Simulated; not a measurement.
# TiO2: interstitial B, part 2 of 4

Aim: put interstitial B into a supercell of TiO2, relax it, and see where its spin, its levels and any extra charge sit.

DFT PBE, scalar-relativistic, plane waves, PAW. Earlier steps stand in the parts before.

## 4. The neutral defect

Contents of input.yaml:

```yaml
crystal:
  lattice:
    - [5.6763, -1.8921, -4.7573]
    - [-1.8921, 5.6763, -4.7573]
    - [7.5684, 7.5684, 0.0]
  atoms:
    - { symbol: Ti, position: [-0.0009868835, -0.0174262663, -0.0070381975], spin: 0.2 }
    - { symbol: Ti, position: [0.5061512185, 0.5114059685, -0.0057380442] }
    - { symbol: Ti, position: [0.7488100181, 0.2643795151, 0.2545214769] }
    - { symbol: Ti, position: [0.2387296097, 0.7452756546, 0.248889996] }
    - { symbol: Ti, position: [0.4949020642, 0.4852232157, 0.5111307368] }
    - { symbol: Ti, position: [0.0029370651, -0.0016576868, 0.4975251619] }
    - { symbol: Ti, position: [0.2521836405, 0.7469545357, 0.7460993171] }
    - { symbol: Ti, position: [0.7529381489, 0.2450203183, 0.7496076113] }
    - { symbol: Ti, position: [0.599303775, 0.8453037695, 0.2705859489] }
    - { symbol: Ti, position: [0.1126885187, 0.3753093122, 0.2639265627] }
    - { symbol: Ti, position: [0.3759100951, 0.119479306, 0.4985413329] }
    - { symbol: Ti, position: [0.8697481798, 0.6252351274, 0.5030799778] }
    - { symbol: Ti, position: [0.1180813476, 0.378686269, 0.744024326] }
    - { symbol: Ti, position: [0.6281526761, 0.8718062539, 0.7434113118] }
    - { symbol: Ti, position: [0.8730101917, 0.6195838794, 0.002940487] }
    - { symbol: Ti, position: [0.4006671938, 0.1037429353, -0.0019604661] }
    - { symbol: O, position: [0.7879600732, 0.8142444195, 0.1075384853] }
    - { symbol: O, position: [0.2330032137, 0.286875138, 0.0950441523], spin: 0.2 }
    - { symbol: O, position: [0.5683234234, 0.0435626182, 0.338256737] }
    - { symbol: O, position: [0.0426477905, 0.532798021, 0.3661446313] }
    - { symbol: O, position: [0.2854065646, 0.2768964389, 0.6095992471] }
    - { symbol: O, position: [0.7929857283, 0.7881698053, 0.6051373231] }
    - { symbol: O, position: [0.0366823686, 0.5305150314, 0.8645443878] }
    - { symbol: O, position: [0.5393740873, 0.0368327617, 0.8502956395] }
    - { symbol: O, position: [0.4024755933, 0.6570648517, 0.3636790054] }
    - { symbol: O, position: [0.9081070161, 0.1730089404, 0.3640502188] }
    - { symbol: O, position: [0.1704693608, 0.9089626344, 0.5987577031] }
    - { symbol: O, position: [0.6610709872, 0.4098668635, 0.6122279391] }
    - { symbol: O, position: [0.9217763178, 0.1615908562, 0.852219237] }
    - { symbol: O, position: [0.4158133994, 0.6631053529, 0.8529731079] }
    - { symbol: O, position: [0.6625773204, 0.4200935878, 0.108512861] }
    - { symbol: O, position: [0.174685625, 0.9058128353, 0.0942659612], spin: 0.2 }
    - { symbol: O, position: [0.9269849361, 0.1657122625, 0.1074625974], spin: 0.2 }
    - { symbol: O, position: [0.3309839413, 0.5679319156, 0.148653928] }
    - { symbol: O, position: [0.5786749249, 0.3311990392, 0.3993585804] }
    - { symbol: O, position: [0.0755738308, 0.8383843629, 0.3882118178] }
    - { symbol: O, position: [0.3289451327, 0.5754177897, 0.6494976953] }
    - { symbol: O, position: [0.8370379831, 0.0801538335, 0.6478186148] }
    - { symbol: O, position: [0.0838406184, 0.8325986864, 0.8892831598] }
    - { symbol: O, position: [0.580245254, 0.3213209558, 0.9099575214] }
    - { symbol: O, position: [0.2201655205, 0.200412356, 0.3860999409] }
    - { symbol: O, position: [0.7051622852, 0.6959009719, 0.3995753508] }
    - { symbol: O, position: [0.9543645999, 0.460104798, 0.6492106637] }
    - { symbol: O, position: [0.4630511808, 0.9510383964, 0.6389630798] }
    - { symbol: O, position: [0.7047913177, 0.7096848242, 0.8980003629] }
    - { symbol: O, position: [0.2066710432, 0.2227238891, 0.9068824687], spin: 0.2 }
    - { symbol: O, position: [0.454617526, 0.9535875937, 0.1510100945] }
    - { symbol: O, position: [0.946850953, 0.4830969639, 0.1588425125] }
    - { symbol: B, position: [0.1091386129, 0.2469142799, 0.038445534], spin: 0.2 }
magnetization:
  spin_polarized: true
basis:
  ecutwfc: 420
  fft_grid_basis: typed
kpoints:
  mp_grid: { grid: [2, 2, 1] }
hamiltonian:
  xc: pbe
  pseudopotentials: { kind: paw }
scf:
  occupations: { method: gaussian, width: 0.05 }
output:
  forces: true
  stress: false
  eigenvalues: true
  bader: true
  write_density: true
  volumetric_format: npy
  populations: true
```

The run is started by

```sh
dft run input.yaml --threads 4 --pin off --max-ram 10240MiB --backend cpu --events-out ev --progress --plain --runs-dir out
```

The program printed:

```text
Warning: RAYON_NUM_THREADS=4 ignored (pool sized by the plan → 4); use --threads N
[... 10 set-up lines as earlier in the session ...]
Crystal: 49 atoms, lattice volume = 545.003 Å³
Basis set: ecut = 420 eV, 10631 PW (Γ), exchange–correlation on 108×108×144 points (8 copies of the dense FFT grid, shifted against one another)
Bands: 244, of which v1, the nominal top of the filled ones, is band 194 counted from 1 (193 counted from 0)
[... 2 set-up lines as earlier in the session ...]
Magnetic group: BNS 1.1 (UNI 1), of the structure as read, at distance tolerance 8.2e-5 Å
k-points: 4
[... 7 set-up lines as earlier in the session ...]
Initial density: superposition of atomic densities (chi_scale 0.1, normalization cell, long waves kept (reshape's long-wave potential 0.10 eV rms))
Starting moments: Σ|m| = 1.2 μB on 6 of 49 sites
[... 2 set-up lines as earlier in the session ...]
SCF iter   1: F=—  HF=-58364.277183 eV  |F-HF|=—  |Δ(HF+E_count)|=         —  Δρ=3.42e-2 (↑3.42e-2 ↓3.23e-2)  dr2=3.42e1  dr2_m=1.43e-1  M=0.012 μB ∫|m|=0.160 μB  β_m=0.30  ethr=3.10e-3  ⟨swp⟩=5.0  Hψ=7365  notcnv=0
Mixer restart at iter 1: flushing history
preconditioner: auto → Resta (q_TF=auto, 2.577 Å⁻¹)  ε∞=7.7  [insulator: Δε(μ)=0.058 eV  Ē_g=9.875 eV  σ=0.050 eV  W_gap=0.59  n_scr=154 (ndim 8)  ℏωp=25.6 eV  f_vac=0.000  D(μ)=8.42/eV (n_scr^D=36)  ε∞_Penn≈7.7]
spin=Collinear: Resta preconditioning applied to the charge; magnetization (m = ρ↑ − ρ↓) channel mixes plain (no charge-response kernel on spin).
SCF iter   2: F=—  HF=-58363.833113 eV  |F-HF|=—  |Δ(HF+E_count)|=   4.44e-1  Δρ=2.22e-2 (↑2.16e-2 ↓2.22e-2)  dr2=1.37e1  dr2_m=7.88e-2  M=0.009 μB ∫|m|=0.110 μB  β_m=0.50  ethr=3.10e-3  ⟨swp⟩=3.0  Hψ=3360  notcnv=0  defer=275
preconditioner: auto → Kerker (q_TF=auto, 2.577 Å⁻¹)  [metal: Δε(μ)=0.035 eV  Ē_g=9.850 eV  σ=0.050 eV  W_gap=0.38  n_scr=154 (ndim 8)  ℏωp=25.6 eV  f_vac=0.001  D(μ)=10.89/eV (n_scr^D=76)]
spin=Collinear: Kerker preconditioning applied to the charge; magnetization (m = ρ↑ − ρ↓) channel mixes plain (no charge-response kernel on spin).
SCF iter   3: F=—  HF=-58373.202216 eV  |F-HF|=—  |Δ(HF+E_count)|=    9.37e0  Δρ=1.16e-2 (↑1.10e-2 ↓1.16e-2)  dr2=3.78e0  dr2_m=8.74e-3  M=0.009 μB ∫|m|=0.059 μB  β_m=0.61  ethr=3.10e-3  ⟨swp⟩=2.0  Hψ=3265  notcnv=0  defer=292
SCF iter   4: F=—  HF=-58374.687859 eV  |F-HF|=—  |Δ(HF+E_count)|=    1.49e0  Δρ=7.25e-3 (↑7.25e-3 ↓7.25e-3)  dr2=1.89e0  dr2_m=2.66e-4  M=0.009 μB ∫|m|=0.025 μB  β_m=0.63  ethr=9.78e-4  ⟨swp⟩=2.0  Hψ=3100  notcnv=0  defer=292
SCF iter   5: F=—  HF=-58374.515709 eV  |F-HF|=—  |Δ(HF+E_count)|=   1.72e-1  Δρ=3.91e-3 (↑3.91e-3 ↓3.88e-3)  dr2=6.30e-1  dr2_m=1.01e-4  M=0.002 μB ∫|m|=0.010 μB  β_m=0.66  ethr=4.87e-4  ⟨swp⟩=2.0  Hψ=2748  notcnv=0  defer=292
SCF iter   6: F=—  HF=-58374.595338 eV  |F-HF|=—  |Δ(HF+E_count)|=   7.96e-2  Δρ=2.88e-3 (↑2.88e-3 ↓2.86e-3)  dr2=3.13e-1  dr2_m=4.20e-5  M=0.003 μB ∫|m|=0.008 μB  β_m=0.62  ethr=1.63e-4  ⟨swp⟩=2.0  Hψ=2814  notcnv=0  defer=292
SCF iter   7: F=—  HF=-58374.620197 eV  |F-HF|=—  |Δ(HF+E_count)|=   2.49e-2  Δρ=1.39e-3 (↑1.39e-3 ↓1.39e-3)  dr2=6.67e-2  dr2_m=2.21e-5  M=0.002 μB ∫|m|=0.008 μB  β_m=0.69  ethr=8.10e-5  ⟨swp⟩=2.2  Hψ=2461  notcnv=0  defer=292
preconditioner: auto → Resta (q_TF=auto, 2.577 Å⁻¹)  ε∞=7.4  [insulator: Δε(μ)=0.052 eV  Ē_g=10.112 eV  σ=0.050 eV  W_gap=0.53  n_scr=154 (ndim 8)  ℏωp=25.6 eV  f_vac=0.085  D(μ)=10.04/eV (n_scr^D=52)  ε∞_Penn≈7.4]
spin=Collinear: Resta preconditioning applied to the charge; magnetization (m = ρ↑ − ρ↓) channel mixes plain (no charge-response kernel on spin).
SCF iter   8: F=—  HF=-58374.644211 eV  |F-HF|=—  |Δ(HF+E_count)|=   2.40e-2  Δρ=1.12e-3 (↑1.11e-3 ↓1.12e-3)  dr2=3.85e-2  dr2_m=2.35e-6  M=0.002 μB ∫|m|=0.004 μB  β_m=0.61  ethr=1.72e-5  ⟨swp⟩=2.0  Hψ=2867  notcnv=0  defer=294
SCF iter   9: F=—  HF=-58374.644603 eV  |F-HF|=—  |Δ(HF+E_count)|=   3.92e-4  Δρ=4.61e-4 (↑4.61e-4 ↓4.60e-4)  dr2=7.13e-3  dr2_m=1.11e-6  M=0.002 μB ∫|m|=0.004 μB  β_m=0.64  ethr=9.95e-6  ⟨swp⟩=2.0  Hψ=2783  notcnv=0  defer=294
[... 15 lines left out ...]
SCF 1 converged in 24 iterations: F = -58374.647346 eV  dr2 = 1.24e-9
Starting moments: Σ|m| = 33 μB on 21 of 49 sites
[... 2 lines left out ...]
spin=Collinear: Kerker preconditioning applied to the charge; magnetization (m = ρ↑ − ρ↓) channel mixes plain (no charge-response kernel on spin).
[... 8 lines left out ...]
spin-set hold released at iteration 8 (site moments contracting): the magnetisation degrees of freedom join the quasi-Newton model from the next iteration; the mixer history was flushed
[... 39 lines left out ...]
SCF 2 converged in 39 iterations: F = -58374.647346 eV  dr2 = 2.48e-9
WARN: the starting moments were not kept: the SCF closed with an absolute magnetisation of 9.8e-4 μB, where they sum to 1.2 μB in size (6 sites). That is at most 0.1 of that sum. Measured as dr2_m measures the in/out step, that magnetisation stands 4.7e-8 eV from none, at or under the dr2_threshold of 1.0e-7 eV: it is no larger than a step whose dr2_m would equal this threshold. The system may hold no moment; this SCF shows only that its start led to no more than that. To try another start: raise the starting moments (crystal.atoms[].spin, magnetization.per_species, magnetization.initial_magnetization, or on a non-collinear deck that types none of these the spinor_matrix: blocks that start its atoms; where the total moment is fixed, keep their sum and leave initial_magnetization as it is; typed ones take the place of any that the run laid by itself, positive ones on a crystal's lanthanoids without a Hubbard term where scf.initial_density.shell_occupations: [] is typed) or, if the notice of its spin-set hold's release reads "site moments contracting" or "site moments show no strong build", lengthen the hold (scf.mixing.spin_hold: { on: { confirm: 4 } }). Each may lead to a state that holds a moment. A second SCF, from the converged charge density, with the starting moments and any scf.initial_density.shell_occupations laid on it anew, would have followed, and was not run: the deck does not ask for one (magnetization.retry_lost_moments is false, the default). To let it run, set magnetization.retry_lost_moments: true and run the deck again, where that key's refused combinations let it; where memory then withholds it, that run's warning says so.
SCF converged after 24 iterations
Magnetization: 0.0006 μB (193.5003 up, 193.4997 down)
Absolute magnetization: 0.0010 μB (∫|ρ↑−ρ↓|, with the PAW one-centre terms)
Spin contamination: 0.0000 ħ² per cell (⟨S²⟩ above its minimum at these occupations)
Per-site moments (μB) at R_I (Å): [(1.4358995250621856e-5, 0.7520403639729456), (3.220545749959353e-5, 0.7790189400885158), (2.7534579424538732e-5, 0.7686443364391892), (4.847833296908975e-5, 0.7833459684519866), (5.605554667428583e-5, 0.7840961848699117), (4.082787637059121e-5, 0.792635704721467), (1.9999040033865044e-5, 0.7855757619047472), (6.742442109433756e-5, 0.7856445125658601), (-7.411001085720767e-6, 0.7560181066439884), (3.3871628000989623e-6, 0.7627949957937288), (7.965398398049782e-5, 0.790535968267075), (-3.294320955505464e-5, 0.7787121422863708), (3.663125858049278e-5, 0.7605723196335622), (1.7160081480187958e-5, 0.7730224697448616), (-2.37113904332489e-5, 0.7824611688219909), (3.9763691953125405e-5, 0.744503247123778), (9.178191352761282e-7, 0.7554845032380445), (1.159939294444072e-7, 0.5684892937328698), (-1.7466594126826748e-6, 0.7730093921770951), (1.8552408368073693e-6, 0.7627949957937288), (-5.772322010117034e-6, 0.7969274700398836), (2.9327117132269446e-6, 0.7730224697448616), (2.657162776958391e-7, 0.7824611688219909), (-2.52574995925609e-6, 0.744503247123778), (3.71393295387354e-7, 0.7560181066439884), (-2.794627115296099e-6, 0.7935213116282228), (-4.234332917660304e-6, 0.7934106599139229), (-2.8796034299082383e-6, 0.7840961848699117), (-2.754983474412826e-6, 0.7867912060335129), (-1.3348710458167232e-6, 0.780520586885028), (1.882038226962373e-6, 0.7914791784332452), (-3.995657096482682e-6, 0.7833459684519866), (3.8628238436933475e-7, 0.5629833091456364), (-2.3429366346560204e-6, 0.7868234404698803), (-5.390385180095412e-6, 0.7686443364391892), (-4.4468788538849097e-7, 0.7925718171938714), (-2.754610883413857e-6, 0.7855757619047472), (-2.1795358570157e-6, 0.7856445125658601), (3.199785900661085e-8, 0.7520403639729456), (-2.760687182266537e-6, 0.7854353188560597), (-3.0662382344876843e-6, 0.788859363016068), (3.0167387012415848e-6, 0.7724899883074263), (8.401192945505549e-7, 0.7605723196335622), (-3.591484776225252e-6, 0.790535968267075), (2.6403983130641165e-6, 0.7790189400885158), (-1.9922742385070305e-7, 0.5855201418909375), (-2.327229071381045e-6, 0.7500958579636784), (7.583252971883973e-7, 0.7836334964789171), (1.9154196948418293e-7, 0.5629833091456364)]
Free energy (F): -58374.647346 eV
Harris-Foulkes:  -58374.647346 eV  (|F-HF|=4.44e-10)
Internal energy: -58374.634471 eV  (E = F + TS)
E sigma→0 (E₀):  -58374.640909 eV
Entropy (-TS):   -0.012875 eV (-0.263 meV/atom)
Fermi energy:    10.567225 eV
--- Per-component energies (eV) ---
  E_band       = -3523.205158
  E_kinetic    = 10065.944102
  E_local      = -28536.656546  (includes V_loc(G=0)·N_el)
  E_nonlocal   = 1603.376288
  E_hartree    = 11106.136428
  E_xc         = -3978.841979
  E_vxc        = -5036.868817  (∫ρ·V_xc dr)
  E_paw        = -21870.630946  (= ΣΔE_a)
  E_vpaw       = -3831.354665  (= ΣTr[D̂ρ^β])
  E_aug_tail   = 0.081031  (compensation charges beyond the density's cutoff)
  E_ewald      = -26764.042848
  E_smearing   = -0.012875  (= −TS)
  E_closure    = -0.000000  (closes the sum)
  Σ components = -58374.647346   (vs F -58374.647346, Δ=0.00e0)
--- Forces (eV/Å), atoms counted from 1 ---
  atom   1  Ti     0.00219161     0.00627690    -0.01076123
  atom   2  Ti     0.00789517    -0.00103303     0.00672690
  atom   3  Ti    -0.00196752    -0.00787025    -0.00479915
  atom   4  Ti    -0.00062821    -0.01105728     0.00358993
  atom   5  Ti    -0.00419986    -0.00212959     0.00172666
  atom   6  Ti     0.00188406    -0.00083811    -0.00037868
  atom   7  Ti    -0.00286487     0.00221362    -0.00202711
  atom   8  Ti     0.00581374     0.00188892    -0.00350898
  atom   9  Ti    -0.00779611    -0.00293109    -0.01088679
  atom  10  Ti     0.00027259    -0.00970759    -0.00843155
  atom  11  Ti    -0.00183678    -0.00297880    -0.00413671
  atom  12  Ti     0.00396113    -0.00670523    -0.00078096
  atom  13  Ti     0.01361732     0.00172673     0.00724787
  atom  14  Ti     0.00135832     0.00027007     0.00143242
  atom  15  Ti    -0.00166542     0.00831516    -0.00197162
  atom  16  Ti    -0.00806884     0.00413858    -0.00453041
  atom  17  O      0.00341092     0.00210000     0.00688205
  atom  18  O     -0.00618342     0.00028917    -0.00213983
  atom  19  O      0.00119528    -0.00111272     0.01263881
  atom  20  O     -0.00131104     0.00765750     0.00208238
  atom  21  O      0.00000151    -0.00119564    -0.00491998
  atom  22  O      0.00070258    -0.00125277     0.00061531
  atom  23  O     -0.00511336     0.00225913    -0.00403604
  atom  24  O      0.00195911    -0.00406245    -0.00231437
  atom  25  O      0.00261305     0.00287304     0.00074426
  atom  26  O      0.00191524     0.00122803     0.00209389
  atom  27  O     -0.00010311    -0.00076424     0.00228824
  atom  28  O     -0.00236585    -0.00112867    -0.00027233
  atom  29  O     -0.00728530    -0.00046161    -0.00647166
  atom  30  O     -0.00307292     0.00091831     0.00106745
  atom  31  O     -0.00543387    -0.00021991    -0.00263248
  atom  32  O      0.00429675     0.00083469     0.00459256
  atom  33  O      0.00107020    -0.00915100    -0.00520864
  atom  34  O     -0.00160329     0.00724039    -0.00287870
  atom  35  O      0.00233578     0.00642393     0.00065456
  atom  36  O     -0.00274709     0.00437067     0.00047227
  atom  37  O      0.00257771     0.00124178    -0.00098800
  atom  38  O     -0.00144445    -0.00155095     0.00198622
  atom  39  O      0.00284442    -0.00637576     0.00199388
  atom  40  O     -0.00314803    -0.00562614    -0.00061330
  atom  41  O      0.00035078    -0.00058373     0.00381138
  atom  42  O      0.00395344     0.00201683    -0.00004448
  atom  43  O     -0.00545421     0.00195089     0.00038830
  atom  44  O      0.00596286    -0.00113052    -0.00282160
  atom  45  O     -0.00404756     0.00049370    -0.00313004
  atom  46  O      0.00421330     0.01123948     0.00844463
  atom  47  O      0.00803296     0.00031188     0.00767234
  atom  48  O      0.00116245    -0.00317603    -0.00015033
  atom  49  B     -0.00725228     0.00475946     0.01168740
  max |Σ_I F_I| component: 4.74e-6 eV/Å
--- Band table (eV; the first three rows and the last of 8) ---
[... 4 lines left out ...]
--- Löwdin populations: 49 sites ---
  site symbol       q [e]    m [muB]
     0     Ti     10.7024     0.0000
     1     Ti     10.6822     0.0000
     2     Ti     10.6933     0.0000
     3     Ti     10.6965     0.0001
     4     Ti     10.7047     0.0001
     5     Ti     10.6866     0.0001
     6     Ti     10.6932     0.0000
     7     Ti     10.6858     0.0001
     8     Ti     10.7071    -0.0000
     9     Ti     10.7048     0.0000
    10     Ti     10.6783     0.0001
    11     Ti     10.7011    -0.0001
    12     Ti     10.6971     0.0001
    13     Ti     10.6973     0.0000
    14     Ti     10.7008    -0.0000
    15     Ti     10.7050     0.0001
    16      O      6.6273     0.0000
    17      O      6.5823     0.0000
    18      O      6.6592    -0.0000
    19      O      6.5991     0.0000
    20      O      6.6406    -0.0000
    21      O      6.6173     0.0000
    22      O      6.6490     0.0000
    23      O      6.6018    -0.0000
    24      O      6.6081     0.0000
    25      O      6.6311    -0.0000
    26      O      6.6406    -0.0000
    27      O      6.6348    -0.0000
    28      O      6.6407    -0.0000
    29      O      6.6436    -0.0000
    30      O      6.6383     0.0000
    31      O      6.6576    -0.0000
    32      O      6.5793     0.0000
    33      O      6.6528    -0.0000
    34      O      6.6092    -0.0000
    35      O      6.6383    -0.0000
    36      O      6.6223    -0.0000
    37      O      6.6361    -0.0000
    38      O      6.6036    -0.0000
    39      O      6.6547    -0.0000
    40      O      6.6446    -0.0000
    41      O      6.6317     0.0000
    42      O      6.6049     0.0000
    43      O      6.6366    -0.0000
    44      O      6.6173     0.0000
    45      O      6.5742    -0.0000
    46      O      6.6253    -0.0000
    47      O      6.6448     0.0000
    48      B      2.5017     0.0000
  spilling = 0.003398 (of n_electrons = 387.000000)
--- Bader charges: 49 sites ---
  site symbol  charge [e]  shift [e]    m [muB]
     0     Ti      2.1942     0.0057     0.0000
     1     Ti      2.2114     0.0049     0.0000
     2     Ti      2.2314     0.0046     0.0000
     3     Ti      2.2041     0.0039     0.0001
     4     Ti      2.2070     0.0042     0.0001
     5     Ti      2.2251     0.0042     0.0001
     6     Ti      2.2168     0.0043     0.0000
     7     Ti      2.2159     0.0040     0.0001
     8     Ti      2.1839     0.0064     0.0000
     9     Ti      2.2115     0.0047     0.0000
    10     Ti      2.2176     0.0039     0.0001
    11     Ti      2.2121     0.0045     0.0000
    12     Ti      2.2093     0.0045     0.0001
    13     Ti      2.2162     0.0043     0.0000
    14     Ti      2.1890     0.0040     0.0000
    15     Ti      2.1820     0.0059     0.0001
    16      O     -1.1486     0.0029     0.0000
    17      O     -1.4679     0.0001     0.0000
    18      O     -1.1666     0.0023     0.0000
    19      O     -1.1334     0.0031     0.0000
    20      O     -1.1496     0.0021     0.0000
    21      O     -1.1429     0.0029     0.0000
    22      O     -1.1655     0.0020     0.0000
    23      O     -1.1350     0.0034     0.0000
    24      O     -1.1229     0.0030     0.0000
    25      O     -1.1451     0.0025     0.0000
    26      O     -1.1507     0.0023     0.0000
    27      O     -1.1465     0.0024     0.0000
    28      O     -1.1514     0.0024     0.0000
    29      O     -1.1510     0.0024     0.0000
    30      O     -1.1476     0.0022     0.0000
    31      O     -1.1627     0.0020     0.0000
    32      O     -1.4704     0.0000     0.0000
    33      O     -1.1583     0.0021     0.0000
    34      O     -1.1397     0.0029     0.0000
    35      O     -1.1477     0.0023     0.0000
    36      O     -1.1485     0.0027     0.0000
    37      O     -1.1409     0.0022     0.0000
    38      O     -1.1349     0.0032     0.0000
    39      O     -1.1602     0.0021     0.0000
    40      O     -1.1556     0.0023     0.0000
    41      O     -1.1526     0.0027     0.0000
    42      O     -1.1338     0.0030     0.0000
    43      O     -1.1489     0.0024     0.0000
    44      O     -1.1366     0.0026     0.0000
    45      O     -1.4303     0.0000     0.0000
    46      O     -1.1503     0.0031     0.0000
    47      O     -1.1579     0.0022     0.0000
    48      B      2.3265     0.0007     0.0000
  estimated error of the sums over rays = 6.2e-4 e
```

Run time: 4.8 min. Hardware: 4 threads of Arm Neoverse V2, shared host; peak memory 2.9 GiB.

Density of the defect cell less that of the perfect one in a lattice plane of the grid's cell (edges 7.64 and 10.70 Å, at 0.109 of the third edge), which holds Ti and B.

Ten even steps from '0' (-1.65 e/Å³) to '9' (2.46 e/Å³):
```
433355444444333334
443334444444444224
443333334433344644
444432013322334444
444443444433334444
344444586444344333
334444444444444422
333444443344444442
333334443344444444
433333444444333344
443333344444332234
444333344544432123
444444544443444554
443444895323344444
444433145433344444
344444202343344333
344444433344444411
334455443344444441
334545443334444444
334455444434433444
```
Columns run along the first of these edges and rows up along the second, over one cell in 18 and 20 even steps from the bottom left corner. Atoms in the plane (fractional): Ti at (0.38, 0.26), Ti at (0.38, 0.74), B at (0.25, 0.04).

(Continued in part 3 of 4.)
